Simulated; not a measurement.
# LiAs (singlet): correlated methods under varied settings, part 2 of 2

Gaussian basis; the settings change from run to run. The steps go on from the part before.

## Step 9: MRCISD+Q(2,6)/cc-pVDZ

File in.yaml:

```yaml
crystal:
  periodic: [false, false, false]
  atoms:
    - {symbol: As, position_ang: [0.000000, 0.000000, 0.000000]}
    - {symbol: Li, position_ang: [0.000000, 0.000000, 2.395300]}
basis:
  gaussian: {orbitals: cc-pVDZ}
hamiltonian: {pseudopotentials: {relativity: scalar}}
correlation: {method: fic_mrcisd_q, electrons: outside_noble_gas, active_space: {window: {electrons: 2, orbitals: 6}}}
scf: {lower_state_search: light}
```

The run is started by

```sh
$ dft run in.yaml --threads 1 --pin off --events-out ev --progress --plain --max-ram 2393MiB
```

The program printed:

```text
Functional definition: HF
  name "HF"
  cite "Fock, Z. Phys. 61, 126 (1930) doi:10.1007/BF01340294"
  parent pbe
  exchange = exact_x
  correlation = 0
459 factors; integrals over basis functions are off by at most 5.0e-4 eV
mean field evaluation 1: about -61523.6838 eV, gradient 5.8e0 eV
mean field evaluation 2: about -61523.7225 eV, gradient 5.9e0 eV
mean field evaluation 4: about -61523.9164 eV, gradient 5.3e-1 eV
mean field evaluation 8: about -61523.9244 eV, gradient 5.3e-3 eV
mean field evaluation 16: about -61496.9513 eV, gradient 4.0e1 eV
mean field evaluation 32: about -61523.9242 eV, gradient 9.7e-2 eV
mean field evaluation 64: about -61522.4555 eV, gradient 9.2e-1 eV
mean field evaluation 96: about -61523.9221 eV, gradient 2.8e-1 eV
mean field -61523.92437212 eV, -2260.9625182616 hartree, gradient 2.4e-6 eV, S^2 0.000000; 5 other end points of the search recorded, 0 dependent functions left out; unrestricted orbitals would lower it
reference -61523.92437212 eV, -2260.9625182616 hartree; 18, 18 occupied and 23, 23 virtual orbitals, 459 factors
state -61524.62628289 eV, -2260.9883130066 hartree
contracted CI cycle   1: correlation 0.00000000 eV, 0.0000000000 hartree, residual 9.97e0 eV
contracted CI cycle   2: correlation -2.28798497 eV, -0.0840818967 hartree, residual 2.02e0 eV
contracted CI cycle   3: correlation -2.39930560 eV, -0.0881728543 hartree, residual 5.72e-1 eV
contracted CI cycle   4: correlation -2.40934635 eV, -0.0885418452 hartree, residual 1.88e-1 eV
contracted CI cycle   5: correlation -2.41044781 eV, -0.0885823232 hartree, residual 6.49e-2 eV
contracted CI cycle   6: correlation -2.41058453 eV, -0.0885873475 hartree, residual 2.57e-2 eV
contracted CI cycle   7: correlation -2.41060640 eV, -0.0885881512 hartree, residual 1.12e-2 eV
contracted CI cycle   8: correlation -2.41061048 eV, -0.0885883013 hartree, residual 4.61e-3 eV
contracted CI cycle   9: correlation -2.41061126 eV, -0.0885883299 hartree, residual 2.08e-3 eV
contracted CI cycle  10: correlation -2.41061147 eV, -0.0885883374 hartree, residual 1.13e-3 eV
contracted CI cycle  11: correlation -2.41061151 eV, -0.0885883391 hartree, residual 4.17e-4 eV
state -61524.62628289 eV, -2260.9883130066 hartree; corrected -61527.19944684 eV, -2261.0828750378 hartree
state -61524.57695365 eV, -2260.9865001907 hartree
contracted CI cycle   1: correlation 0.00000000 eV, 0.0000000000 hartree, residual 9.23e0 eV
contracted CI cycle   2: correlation -1.98834357 eV, -0.0730702783 hartree, residual 2.30e0 eV
contracted CI cycle   3: correlation -2.15919589 eV, -0.0793489853 hartree, residual 1.03e0 eV
contracted CI cycle   4: correlation -2.20370029 eV, -0.0809844918 hartree, residual 6.16e-1 eV
contracted CI cycle   5: correlation -2.22248254 eV, -0.0816747270 hartree, residual 4.23e-1 eV
contracted CI cycle   6: correlation -2.23307536 eV, -0.0820640059 hartree, residual 3.55e-1 eV
contracted CI cycle   7: correlation -2.24122701 eV, -0.0823635735 hartree, residual 3.28e-1 eV
contracted CI cycle   8: correlation -2.24672173 eV, -0.0825655009 hartree, residual 2.42e-1 eV
contracted CI cycle   9: correlation -2.24902121 eV, -0.0826500051 hartree, residual 1.22e-1 eV
contracted CI cycle  10: correlation -2.24947063 eV, -0.0826665210 hartree, residual 5.14e-2 eV
contracted CI cycle  11: correlation -2.24954948 eV, -0.0826694186 hartree, residual 2.27e-2 eV
contracted CI cycle  12: correlation -2.24956728 eV, -0.0826700726 hartree, residual 1.03e-2 eV
contracted CI cycle  13: correlation -2.24957119 eV, -0.0826702166 hartree, residual 4.70e-3 eV
contracted CI cycle  14: correlation -2.24957195 eV, -0.0826702444 hartree, residual 2.15e-3 eV
contracted CI cycle  15: correlation -2.24957211 eV, -0.0826702501 hartree, residual 1.01e-3 eV
state -61524.57695365 eV, -2260.9865001907 hartree; corrected -61527.08797664 eV, -2261.0787785835 hartree
state -61524.62628289 eV, -2260.9883130066 hartree; corrected -61527.19944684 eV, -2261.0828750378 hartree
the orbitals are reached from a further start. From the first start the search ends at -61524.57684134 eV, -2260.9864960633 hartree
Total energy: -61527.19944684 eV, -2261.0828750378 hartree
Relativity: scalar
```

It took 9 s on 1 thread of Arm Neoverse V1, shared host.

From the report: 20 determinants; active occupations 0.99, 0.99, 0.00, 0.00, 0.00, 0.00.

## Step 10: BCCD(T)/def2-SVP

File in.yaml:

```yaml
crystal:
  periodic: [false, false, false]
  atoms:
    - {symbol: As, position_ang: [0.000000, 0.000000, 0.000000]}
    - {symbol: Li, position_ang: [0.000000, 0.000000, 2.395300]}
basis:
  gaussian: {orbitals: def2-SVP}
magnetization: {spin_polarized: false}
hamiltonian: {xc: {name: PBE}}
correlation: {method: bccd_t, electrons: all}
accuracy: high
scf: {omitted_lower_state_checks: [cluster_reference]}
output: {forces: true}
```

Launched as before.

The program printed:

```text
Functional definition: PBE
  name "PBE"
  cite "Perdew, Burke & Ernzerhof, Phys. Rev. Lett. 77, 3865 (1996) doi:10.1103/PhysRevLett.77.3865"
  parent pbe
  parameter kappa = 0.804
  parameter beta = 0.06672455060314922
  exchange = pbe_x(kappa = kappa, mu = beta*pi^2/3)
  correlation = pbe_c(beta = beta)
these checks for a lower state are left out or cut short: cluster_reference
716 factors; integrals over basis functions are off by at most 4.0e-9 eV
mean field evaluation 1: about -61025.0872 eV, gradient 1.4e1 eV
mean field evaluation 2: about -61025.0845 eV, gradient 1.4e1 eV
mean field evaluation 4: about -61025.7775 eV, gradient 8.4e0 eV
mean field evaluation 8: about -61025.9492 eV, gradient 3.7e0 eV
mean field evaluation 16: about -61025.9984 eV, gradient 2.2e-4 eV
mean field evaluation 32: about -61025.9984 eV, gradient 2.3e-7 eV
mean field evaluation 64: about -61024.4798 eV, gradient 3.9e-6 eV
mean field evaluation 96: about -61014.5540 eV, gradient 2.1e1 eV
mean field -61025.99842252 eV, -2242.6640771201 hartree, gradient 5.0e-8 eV, S^2 0.000000; 9 other end points of the search recorded, 0 dependent functions left out; unrestricted orbitals would lower it
reference -60988.45566493 eV, -2241.2844062260 hartree; 18, 18 occupied and 23, 23 virtual orbitals, 716 factors
second order -7.02840072 eV of doubles, -0.38125448 eV of singles
cycle   1  -6.89676989 eV  change    4.9e-1 eV  update   7.7e-2
cycle   2  -7.18115992 eV  change   -2.8e-1 eV  update   4.0e-2
cycle   3  -7.27606079 eV  change   -9.5e-2 eV  update   2.6e-2
cycle   4  -7.27100196 eV  change    5.1e-3 eV  update   1.6e-2
cycle   5  -7.29947356 eV  change   -2.8e-2 eV  update   9.9e-3
cycle   6  -7.30570497 eV  change   -6.2e-3 eV  update   5.8e-3
cycle   7  -7.30513807 eV  change    5.7e-4 eV  update   4.0e-3
cycle   8  -7.31025043 eV  change   -5.1e-3 eV  update   2.8e-3
cycle   9  -7.31019028 eV  change    6.0e-5 eV  update   1.0e-3
cycle  10  -7.30987920 eV  change    3.1e-4 eV  update   3.5e-4
cycle  11  -7.31023015 eV  change   -3.5e-4 eV  update   1.3e-4
cycle  12  -7.31014709 eV  change    8.3e-5 eV  update   5.0e-5
cycle  13  -7.31012702 eV  change    2.0e-5 eV  update   2.3e-5
cycle  14  -7.31013316 eV  change   -6.1e-6 eV  update   7.4e-6
cycle  15  -7.31012180 eV  change    1.1e-5 eV  update   2.3e-6
cycle  16  -7.31012297 eV  change   -1.2e-6 eV  update   1.1e-6
cycle  17  -7.31012230 eV  change    6.7e-7 eV  update   6.5e-7
cycle  18  -7.31012147 eV  change    8.3e-7 eV  update   2.7e-7
cycle  19  -7.31012138 eV  change    9.6e-8 eV  update   2.4e-7
cycle  20  -7.31012038 eV  change    1.0e-6 eV  update   7.2e-7
cycle  21  -7.31011905 eV  change    1.3e-6 eV  update   5.8e-7
cycle  22  -7.31011853 eV  change    5.2e-7 eV  update   2.8e-7
cycle  23  -7.31011843 eV  change    1.0e-7 eV  update   1.1e-7
cycle  24  -7.31011841 eV  change    2.5e-8 eV  update   3.5e-8
cycle  25  -7.31011843 eV  change   -2.5e-8 eV  update   1.4e-8
cycle  26  -7.31011842 eV  change    1.3e-8 eV  update   7.4e-9
cycle  27  -7.31011841 eV  change    6.6e-9 eV  update   2.2e-9
cycle  28  -7.31011841 eV  change   -2.6e-9 eV  update   1.1e-9
perturbative correction -0.27114889 eV, -0.0099645379 hartree
the calculation of the forces begins
Total energy: -60996.03693223 eV, -2241.5630126606 hartree
Atom 0 at     0.000000     0.000000     0.000000 Å, force     0.000000     0.000000    -0.138217 eV/Å
Atom 1 at     0.000000     0.000000     2.395300 Å, force    -0.000000    -0.000000     0.138217 eV/Å
Dipole moment:     0.000000     0.000000     1.335380 e Å
Checks for a lower state left out: cluster_reference
```

Wall time 26 s (1 thread of Arm Neoverse V1, shared host); peak memory 0.3 GiB.

From the report: correlation -7.5813 eV; largest double amplitude 0.24.

## Step 11: The runs in one table

Where basis and cores are those of an earlier FCI/cc-pVDZ run (-60999.1589 eV), and the records show the same count of frozen orbitals and kind of state, the miss against it is given; a blank cell means that this couldn't be shown. † marks a result that the program doubts.

| level | correlated | functions | energy (eV) | from FCI (meV) | time |
| --- | --- | --- | --- | --- | --- |
| CASSCF(2,3)/cc-pVDZ |  | 41 | -60996.4699 | 2688.9 | 4 s |
| CCSD(T) on RHF/def2-mTZVP | outside noble gas | 44 | -60999.5980 |  | 0.9 s |
| CCSDT(Q)/cc-pVDZ (on PBE0 orbitals) † | outside noble gas | 41 | -60999.0494 | 109.5 | 3.4 s |
| CISD/cc-pVDZ | outside noble gas | 41 | -60998.7055 | 453.4 | 0.93 s |
| BCCD on RHF/STO-3G † | all | 23 | -60316.5471 |  | 2.8 s |
| BCCD(T)/def2-SVP (on PBE0 orbitals) | outside noble gas | 41 | -60991.8158 |  | 3.6 s |
| CISD/def2-SVPD | valence | 50 | -60994.7242 |  | 6.5 s |
| MRCISD+Q(2,6)/cc-pVDZ (relativity set) | outside noble gas | 41 | -61527.1994 |  | 9 s |
| BCCD(T)/def2-SVP (on PBE orbitals) | all | 41 | -60996.0369 |  | 26 s |

## Step 12: Summary of results

The summary covers parts 1 to 2.

```
quantity                                     value
    runs                                         9
quickest          CCSD(T) on RHF/def2-mTZVP, 0.9 s
 slowest  BCCD(T)/def2-SVP (on PBE orbitals), 26 s
```

**Reading.** BCCD(T)/def2-SVP (on PBE orbitals) took 28 times as long as CCSD(T) on RHF/def2-mTZVP; the jobs differ in more than the method. Among the correlated runs with a miss given, it spans +109 to +453 meV. Hartree-Fock, CASSCF and CASCI lack dynamic correlation by design. Cores frozen from Kohn-Sham orbitals shift the total energy.
